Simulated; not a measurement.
**Mg4Ti3N4: one candidate of a structure search**

The task: take a trial cell of Mg4Ti3N4 to zero force and stress.

Method: DFT PBE, scalar-relativistic, plane waves, PAW.

## 1. The system as given

The structure is cubic, space group P-43m (No. 215). Conventional cell: a = 5.121 Å, b = 5.121 Å, c = 5.121 Å, α = 90.00°, β = 90.00°, γ = 90.00°. Around Mg (site symmetry 3m) lie 3 Ti at 2.37 Å and 3 N at 2.39 Å. Ti (site symmetry -42m) is surrounded by 4 N at 2.21 Å and 4 Mg at 2.37 Å. N (site symmetry 3m) is surrounded by 3 Ti at 2.21 Å and 3 Mg at 2.39 Å.

Structure file:

```
CELL_PARAMETERS angstrom
5.12100 0.00000 0.00000
0.00000 5.12100 0.00000
0.00000 0.00000 5.12100
ATOMIC_POSITIONS crystal
Mg 0.29170 0.29170 0.29170
Mg 0.29170 0.70830 0.70830
Mg 0.70830 0.29170 0.70830
Mg 0.70830 0.70830 0.29170
Ti 0.00000 0.00000 0.50000
Ti 0.50000 0.00000 0.00000
Ti 0.00000 0.50000 0.00000
N 0.24569 0.24569 0.75431
N 0.75431 0.75431 0.75431
N 0.24569 0.75431 0.24569
N 0.75431 0.24569 0.24569
```

A structure generator made this guess: 3-, 4-connected net, the two elements on its two kinds of vertex, guests in its cages (P-43m, No. 215). Its size is a rough estimate.

## 2. A first look at the guess

input.yaml reads:

```yaml
crystal:
  lattice:
    - [5.12099725, 0.0, 0.0]
    - [0.0, 5.12099725, 0.0]
    - [0.0, 0.0, 5.12099725]
  atoms:
    - { symbol: Mg, position: [0.2917, 0.2917, 0.2917] }
    - { symbol: Mg, position: [0.2917, 0.7083, 0.7083] }
    - { symbol: Mg, position: [0.7083, 0.2917, 0.7083] }
    - { symbol: Mg, position: [0.7083, 0.7083, 0.2917] }
    - { symbol: Ti, position: [0.0, 0.0, 0.5], spin: -1.0 }
    - { symbol: Ti, position: [0.5, 0.0, 0.0], spin: 1.0 }
    - { symbol: Ti, position: [0.0, 0.5, 0.0], spin: 1.0 }
    - { symbol: "N", position: [0.245687, 0.245687, 0.754313] }
    - { symbol: "N", position: [0.754313, 0.754313, 0.754313] }
    - { symbol: "N", position: [0.245687, 0.754313, 0.245687] }
    - { symbol: "N", position: [0.754313, 0.245687, 0.245687] }
basis:
  ecutwfc: 420
kpoints:
  mp_grid: { grid: [4, 4, 4] }
hamiltonian:
  xc: pbe
scf:
  occupations: { method: gaussian, width: 0.1 }
  lower_state_search: "off"
output:
  forces: true
  stress: true
  eigenvalues: true
  populations: true
magnetization:
  spin_polarized: true
```

The run is started by

```bash
dft run input.yaml --threads 1 --pin off --max-ram 2560MiB --backend cpu --events-out ev --progress --plain --runs-dir out
```

Output, shortened:

```text
[...]
SCF converged after 24 iterations
Magnetization: -0.0001 μB (48.0000 up, 48.0000 down)
Absolute magnetization: 0.0001 μB (∫|ρ↑−ρ↓|, with the PAW one-centre terms)
Spin contamination: 0.0000 ħ² per cell (⟨S²⟩ above its minimum at these occupations)
[...]
Free energy (F): -16725.057375 eV
[...]
E sigma→0 (E₀):  -16725.037456 eV
Entropy (-TS):   -0.039838 eV (-3.622 meV/atom)
Fermi energy:    12.226009 eV
[...]
--- Forces (eV/Å), atoms counted from 1 ---
  atom   1  Mg     2.43169867     2.43169867     2.43169428
  atom   2  Mg     2.43169867    -2.43169867    -2.43169428
  atom   3  Mg    -2.43169867     2.43169867    -2.43169428
[...]
--- Stress (GPa, compression-positive) ---
       11.713550       0.000000       0.000000
        0.000000      11.713550      -0.000000
        0.000000      -0.000000      11.713547
  P = ⅓ Tr σ = 11.7135 GPa (117.135 kbar)
--- Band table (eV; the first three rows and the last of 36) ---
[...]
--- Löwdin populations: 11 sites ---
  site symbol       q [e]    m [muB]
     0     Mg      8.7896    -0.0000
     1     Mg      8.7896    -0.0000
     2     Mg      8.7896    -0.0000
     3     Mg      8.7896    -0.0000
     4     Ti     11.7562    -0.0001
     5     Ti     11.7562     0.0000
     6     Ti     11.7562     0.0000
     7      N      6.1421     0.0000
     8      N      6.1421     0.0000
     9      N      6.1421     0.0000
    10      N      6.1421     0.0000
  spilling = 0.010467 (of n_electrons = 96.000000)
```

Wall time 69 s (1 thread of Intel Xeon at 2.70GHz, shared host); peak memory 0.53 GiB.

Site by site:

```csv
atom,Löwdin electrons
Mg1,8.79
Mg2,8.79
Mg3,8.79
Mg4,8.79
Ti5,11.76
Ti6,11.76
Ti7,11.76
N8,6.14
N9,6.14
N10,6.14
N11,6.14
```

The Löwdin counts miss 1.00 of the 96 electrons, which the atomic orbitals do not span, so they are no charges.

Read-out: pressure 11.7 GPa, largest force 4.21 eV/Å, gap on this mesh none (metal). A guess like this is first relaxed loosely on the coarse mesh.

(Continued in part 2 of 3.)
